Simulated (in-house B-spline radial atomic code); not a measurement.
**Mn⁵⁺: ionisation energy by several methods**

Wanted: one ionisation energy, Mn⁵⁺ to configuration [Ar] 3d1, up the ladder of functionals.

Program: in-house B-spline radial atomic code version 1. Level of theory: scalar-relativistic (X2C), several functionals, spin-polarised, exact exchange averaged over the configuration; spherical all-electron atom at the radial basis limit. These are calculated values, not measurements, unless marked.

### Step 1. Starting point

| Quantity | Value |
| --- | --- |
| element | manganese (Z = 25) |
| charge | +5 |
| electrons | 20 |
| configuration | [Ar] 3d2 |
| nucleus | Fermi, rms radius 3.706 fm |

Outer shells as boxes (Hund's rule):

[Ar] 3d2
```
[Ar] core
3d [↑ ][↑ ][  ][  ][  ]
```

Where spins are not typed, each open shell is filled with up spins first.

### Step 2. TPSSh

Settings, as recorded:

```ini
Z = 25
electrons = 20.0
configuration = [Ar] 3d2
hamiltonian = x2c
method = tpssh
spin_polarised = True
nucleus = fermi
rms_radius = 3.7057
mass_number = 55
atomic_mass = 54.93804304
speed_of_light = 137.035999084
exact_exchange = averaged over the configuration
```

On the command line:

```console
python run_scf.py task.json out
```

The settings of every run stand in task.json; they run in order.

### Step 3. HSE06

Changes to the settings of step 2:

```diff
@@ -4,3 +4,3 @@
 hamiltonian = x2c
-method = tpssh
+method = hse06
 spin_polarised = True
```

### Step 4. r2SCAN0

Changes to the settings of step 3:

```diff
@@ -4,3 +4,3 @@
 hamiltonian = x2c
-method = hse06
+method = r2scan0
 spin_polarised = True
```

### Step 5. B3LYP

Changes to the settings of step 4:

```diff
@@ -4,3 +4,3 @@
 hamiltonian = x2c
-method = r2scan0
+method = b3lyp
 spin_polarised = True
```

### Step 6. PBE0

Changes to the settings of step 5:

```diff
@@ -4,3 +4,3 @@
 hamiltonian = x2c
-method = b3lyp
+method = pbe0
 spin_polarised = True
```

### Step 7. M06-2X

Changes to the settings of step 6:

```diff
@@ -4,3 +4,3 @@
 hamiltonian = x2c
-method = pbe0
+method = m062x
 spin_polarised = True
```

**Question.** The tabulated ionisation energy is 95.604 ± 0.025 eV (measured; NIST Atomic Spectra Database). What does each method give, and which comes nearest?

As calculated:

| method | rung | total energy (hartree) | ΔSCF (eV) | −ε highest (eV) | ΔSCF less tabulated (eV) |
| --- | --- | --- | --- | --- | --- |
| TPSSh | global hybrid | -1151.8936 | 95.090 | 84.885 (3d up) | -0.514 |
| r2SCAN0 | global hybrid | -1151.8168 | 95.105 | 86.943 (3d up) | -0.499 |
| B3LYP | global hybrid | -1151.8896 | 95.379 | 86.420 (3d up) | -0.225 |
| PBE0 | global hybrid | -1151.6691 | 95.243 | 86.952 (3d up) | -0.361 |
| M06-2X | global hybrid | -1151.9482 | 95.059 | 90.473 (3d up) | -0.545 |
| HSE06 | range-separated hybrid | -1151.6903 | 95.193 | 86.479 (3d up) | -0.411 |

Against the tabulated ionisation energy, 95.604 ± 0.025 eV (measured; NIST Atomic Spectra Database), the best here is B3LYP (-0.225 eV) and the worst M06-2X (-0.545 eV, or 0.57 %). Relativistic terms that these runs lack can be as large as the gaps between close methods, so the nearest may be so by luck. Open shells are averaged (over orientations, and over spins where the run is restricted), while tables refer to the lowest levels.

**Sources of the measured values.**

From NIST Atomic Spectra Database: ionisation energy of Mn⁵⁺ 95.604 ± 0.025 eV.

Run times: 6 timed runs behind this took 0.22 to 0.45 s of wall time each (median 0.3 s), on one thread (processor not recorded).
